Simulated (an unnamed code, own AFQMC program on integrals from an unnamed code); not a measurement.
# CHGe+ (triplet): AFQMC on the coupled-cluster ladder, aug-cc-pVTZ, part 2 of 2

unnamed code, Gaussian basis, and an in-house AFQMC program on its integrals; all values are calculated; aug-cc-pVTZ, frozen cores. The steps go on from the part before.

### Step 9. CCSD(T) on UHF

Contents of in.yaml:

```yaml
crystal:
  periodic: [false, false, false]
  atoms:
    - {symbol: Ge, position_ang: [0.000000, 0.000000, 0.080265]}
    - {symbol: C, position_ang: [0.000000, 0.000000, -1.701841]}
    - {symbol: H, position_ang: [0.000000, 0.000000, 1.621576]}
basis:
  gaussian: {orbitals: "def2-QZVPPD.json"}
total_charge: 1
magnetization: {spin_polarized: true, initial_magnetization: 2}
correlation: {method: ccsd_t, electrons: outside_noble_gas}
```

The run is started by

```
> dft run in.yaml --threads 1 --pin off --events-out ev --progress --plain --max-ram 24576MiB --backend cuda --devices 0, --max-vram 18GiB
```

Output:

```text
Functional definition: HF
  name "HF"
  cite "Fock, Z. Phys. 61, 126 (1930) doi:10.1007/BF01340294"
  parent pbe
  exchange = exact_x
  correlation = 0
1208 factors; integrals over basis functions are off by at most 1.3e-3 eV
mean field evaluation 1: about -57505.1263 eV, gradient 2.1e1 eV
mean field evaluation 2: about -57505.1275 eV, gradient 2.1e1 eV
mean field evaluation 4: about -57507.5314 eV, gradient 2.6e0 eV
mean field evaluation 8: about -57507.5821 eV, gradient 2.9e-1 eV
mean field evaluation 16: about -57506.4754 eV, gradient 1.3e1 eV
mean field evaluation 32: about -57507.5904 eV, gradient 9.9e-4 eV
mean field evaluation 64: about -57504.9252 eV, gradient 1.3e-6 eV
mean field evaluation 96: about -57505.8652 eV, gradient 5.6e0 eV
mean field evaluation 128: about -57507.5219 eV, gradient 2.3e0 eV
mean field evaluation 160: about -57507.3144 eV, gradient 5.6e-1 eV
mean field evaluation 192: about -57507.5901 eV, gradient 3.9e-2 eV
mean field evaluation 224: about -57507.5678 eV, gradient 2.8e-1 eV
mean field evaluation 256: about -57507.5136 eV, gradient 2.7e0 eV
mean field evaluation 288: about -57507.5904 eV, gradient 2.0e-3 eV
mean field evaluation 320: about -57503.4357 eV, gradient 9.8e0 eV
mean field evaluation 352: about -57504.9223 eV, gradient 3.2e-1 eV
mean field evaluation 384: about -57504.6162 eV, gradient 7.0e-1 eV
mean field evaluation 416: about -57503.8997 eV, gradient 9.1e-1 eV
mean field evaluation 448: about -57502.0853 eV, gradient 7.0e-4 eV
mean field evaluation 480: about -57505.9446 eV, gradient 3.6e0 eV
mean field evaluation 512: about -57506.5194 eV, gradient 2.7e-1 eV
mean field evaluation 544: about -57506.4710 eV, gradient 2.1e0 eV
mean field evaluation 576: about -57506.4565 eV, gradient 8.4e-1 eV
mean field evaluation 608: about -57506.4708 eV, gradient 2.1e0 eV
mean field -57507.60221930 eV, -2113.3654015065 hartree, gradient 1.4e-6 eV, S^2 2.680104; 17 other end points of the search recorded, 0 dependent functions left out
determinant -57507.60221930 eV, -2113.3654015065 hartree, with singles and doubles -57512.88610723 eV, -2113.5595808064 hartree
determinant -57507.59039628 eV, -2113.3649670183 hartree, with singles and doubles -57513.76974630 eV, -2113.5920539431 hartree
determinant -57507.27085970 eV, -2113.3532242656 hartree, with singles and doubles -57513.46059371 eV, -2113.5806927951 hartree
determinant -57505.29475297 eV, -2113.2806036828 hartree, with singles and doubles -57510.33036432 eV, -2113.4656589868 hartree
determinant -57504.92515622 eV, -2113.2670212527 hartree, with singles and doubles -57510.10460535 eV, -2113.4573624976 hartree
determinant -57504.64454091 eV, -2113.2567088304 hartree, with singles and doubles -57510.19776357 eV, -2113.4607859989 hartree
determinant -57503.03193041 eV, -2113.1974464876 hartree, with singles and doubles -57508.60146271 eV, -2113.4021230246 hartree
determinant -57507.60221930 eV, -2113.3654015065 hartree, with singles and doubles -57512.85627490 eV, -2113.5584844883 hartree
determinant -57507.59039628 eV, -2113.3649670183 hartree, with singles and doubles -57513.59017975 eV, -2113.5854549943 hartree
determinant -57507.27085970 eV, -2113.3532242656 hartree, with singles and doubles -57513.53898421 eV, -2113.5835735929 hartree
15 core orbitals not correlated: weight in the atoms' cores, before any rotation towards them, 0.998 or more for the frozen orbitals, at most 0.001 for the correlated occupied ones
reference -57507.59039628 eV, -2113.3649670183 hartree; 5, 3 occupied and 171, 173 virtual orbitals, 1208 factors
second order -5.28605848 eV of doubles, -0.00000000 eV of singles
cycle   1  -5.99978487 eV  change   -1.4e-6 eV  update   7.6e-6
perturbative correction -0.34820294 eV, -0.0127962221 hartree
Total energy: -57513.93838409 eV, -2113.5982512678 hartree
```

Wall time 24 s (1 × NVIDIA H100 80GB HBM3 with 1 thread of AMD EPYC 7R13 (Zen 3), shared host); peak host memory 1.9 GiB.

From the report: ⟨S²⟩ of the determinant 2.024 (pure triplet: 2.00); correlation -6.3480 eV; T1 0.030; largest double amplitude 0.08.

### Step 10. B2PLYP (unrestricted)

Edit in.yaml of step 9 so:

```diff
@@ -7,5 +7,6 @@
 basis:
-  gaussian: {orbitals: "def2-QZVPPD.json"}
+  gaussian: {orbitals: aug-cc-pVTZ}
 total_charge: 1
 magnetization: {spin_polarized: true, initial_magnetization: 2}
-correlation: {method: ccsd_t, electrons: outside_noble_gas}
+hamiltonian: {xc: {name: B2PLYP}}
+correlation: {electrons: outside_noble_gas}
```

The run is started by

```
> dft run in.yaml --threads 1 --pin off --events-out ev --progress --plain --max-ram 8192MiB --backend cpu
```

Output:

```text
Functional definition: B2PLYP
  name "B2PLYP"
  cite "Grimme, J. Chem. Phys. 124, 034108 (2006) doi:10.1063/1.2148954"
  cite "Becke, Phys. Rev. A 38, 3098 (1988) doi:10.1103/PhysRevA.38.3098"
  cite "Lee, Yang & Parr, Phys. Rev. B 37, 785 (1988) doi:10.1103/PhysRevB.37.785"
  parameter a = 0.53
  parameter c = 0.27
  exchange = (1 - a)*b88_x + a*exact_x
  correlation = (1 - c)*lyp_c + c*(mp2_os + mp2_ss)
782 factors; integrals over basis functions are off by at most 1.3e-3 eV
mean field evaluation 1: about -57538.0177 eV, gradient 3.0e1 eV
mean field evaluation 2: about -57538.0605 eV, gradient 3.0e1 eV
mean field evaluation 4: about -57543.4984 eV, gradient 4.6e0 eV
mean field evaluation 8: about -57543.6499 eV, gradient 1.7e-1 eV
mean field evaluation 16: about -57543.6513 eV, gradient 3.3e-3 eV
mean field evaluation 32: about -57542.7922 eV, gradient 5.6e0 eV
mean field -57543.65128592 eV, -2114.6901802698 hartree, gradient 1.3e-6 eV, S^2 2.006964; 4 other end points of the search recorded, 0 dependent functions left out
15 core orbitals not correlated: weight in the atoms' cores, before any rotation towards them, 0.997 or more for the frozen orbitals, at most 0.002 for the correlated occupied ones
reference -57543.65141438 eV, -2114.6901849906 hartree; 5, 3 occupied and 108, 110 virtual orbitals, 782 factors
second order -6.68217513 eV of doubles, -0.00000000 eV of singles
Total energy: -57545.45560167 eV, -2114.7564876505 hartree
```

Wall time 9.5 s (1 thread of AMD EPYC 7R13 (Zen 3), shared host); peak memory 1.9 GiB.

From the report: ⟨S²⟩ of the determinant 2.007 (pure triplet: 2.00).

### Step 11. Phaseless AFQMC, CISD trial on UHF

It reads the integrals that the CCSD(T) run on this determinant wrote.

The run is started by

```
> afqmc ham --method phaseless --trial cisd --walkers 200 --populations 10 --least-time 60 --time-step 0.005 --steps-per-block 50 --equilibration-blocks 28 --max-blocks 4000 --target-error 0.00017 --factor-cut 1e-05 --start spin_pure --seed 1628 --release-times 0.24,0.51,0.99,1.62,2.4 --release-step 0.03 --release-every 3 --taylor-order 6
```

Output:

```text
orbitals 113  electrons 5 3  factors 742 of 782
reference energy -2113.36025986 Eh
CCSD correlation -0.21387766 Eh in 13 cycles, weight of the determinant in the CISD state 0.8673
energy of the start -2113.573243 Eh
 block  time / (1/Eh)  mean weight  energy / Eh
     1     0.250  1.0006  -2113.572692
     2     0.500  1.0010  -2113.573979
     3     0.750  1.0006  -2113.577619
     4     1.000  0.9995  -2113.579150
     5     1.250  1.0000  -2113.581359
     6     1.500  0.9995  -2113.584402
     7     1.750  1.0004  -2113.584241
     8     2.000  0.9995  -2113.585717
     9     2.250  0.9993  -2113.584825
    10     2.500  0.9998  -2113.585642
    12     3.000  1.0019  -2113.584074
    23     5.750  0.9998  -2113.592769
    34     8.500  0.9988  -2113.589738
    45    11.250  1.0005  -2113.600484
    56    14.000  1.0001  -2113.588599
    67    16.750  0.9991  -2113.586656
    78    19.500  0.9984  -2113.584609
    89    22.250  1.0001  -2113.585627
   100    25.000  0.9991  -2113.584829
   111    27.750  1.0012  -2113.584519
   122    30.500  1.0002  -2113.584292
   133    33.250  1.0004  -2113.587444
   144    36.000  0.9995  -2113.586907
   155    38.750  1.0004  -2113.585485
   166    41.500  0.9990  -2113.588475
   177    44.250  0.9993  -2113.586198
   188    47.000  1.0020  -2113.588042
   199    49.750  1.0006  -2113.582978
   210    52.500  0.9992  -2113.586831
   221    55.250  0.9990  -2113.588071
   232    58.000  1.0000  -2113.584196
   243    60.750  1.0006  -2113.587992
   254    63.500  1.0018  -2113.595044
   265    66.250  1.0006  -2113.581057
   276    69.000  1.0014  -2113.588211
   287    71.750  1.0010  -2113.585030
   298    74.500  0.9997  -2113.593147
   309    77.250  0.9981  -2113.588869
   320    80.000  1.0009  -2113.584844
   331    82.750  1.0006  -2113.591216
   342    85.500  0.9995  -2113.593796
   353    88.250  0.9999  -2113.589998
   364    91.000  1.0005  -2113.584787
   375    93.750  1.0005  -2113.586456
   386    96.500  1.0004  -2113.589656
   397    99.250  0.9998  -2113.584233
   408   102.000  0.9995  -2113.589734
   419   104.750  1.0017  -2113.584806
   430   107.500  1.0000  -2113.590724
   441   110.250  0.9991  -2113.584776
   452   113.000  1.0008  -2113.589672
error from the spread of 10 populations
released: time / (1/Eh)  energy / Eh  error  mean overlap
  0.24  -2113.526508  0.060935  1.0021
  0.51  -2113.587727  0.000297  1.0041
  0.99  -2113.588025  0.000212  1.0031
  1.62  -2113.588016  0.000302  1.0062
  2.40  -2113.588723  0.000404  1.0147
energy -2113.586937 +/- 0.000377 Eh
```

Energy -57513.6305 ± 0.0103 eV. Caveats: constraint bias not in the error; error above the target.

### Step 12. AFQMC on the ladder

On the UHF determinant, counted from CCSD(T) (a yardstick, not exact):

```csv
level,energy (eV),from CCSD(T) (meV),statistical error (meV)
HF,-57507.4623,+6152.7,
MP2,-57512.5039,+1111.2,
CCSD,-57513.2822,+332.8,
CCSD(T),-57513.6150,0.0,
"Phaseless AFQMC, CISD trial, step 0.005, 200 walkers",-57513.6305,-15.5,10.3
```

The functionals' totals stand on their own zeros and serve differences with other points: PBE -57547.783 eV; r2SCAN -57556.697 eV; PBE0 -57549.091 eV; B3LYP -57558.896 eV; wB97M-V -57553.988 eV; B2PLYP -57545.456 eV.

### Step 13. Outcome

The summary covers parts 1 to 2.

| quantity | value |
| --- | --- |
| Phaseless AFQMC, CISD trial on UHF from CCSD(T) | -15.5 ± 10.3 meV |

What this shows: On UHF the phaseless walk with the CISD trial lies -15.5 meV from CCSD(T), within three error bars. Error bars are statistical and leave out the constraint, the time step and what remains of the start.
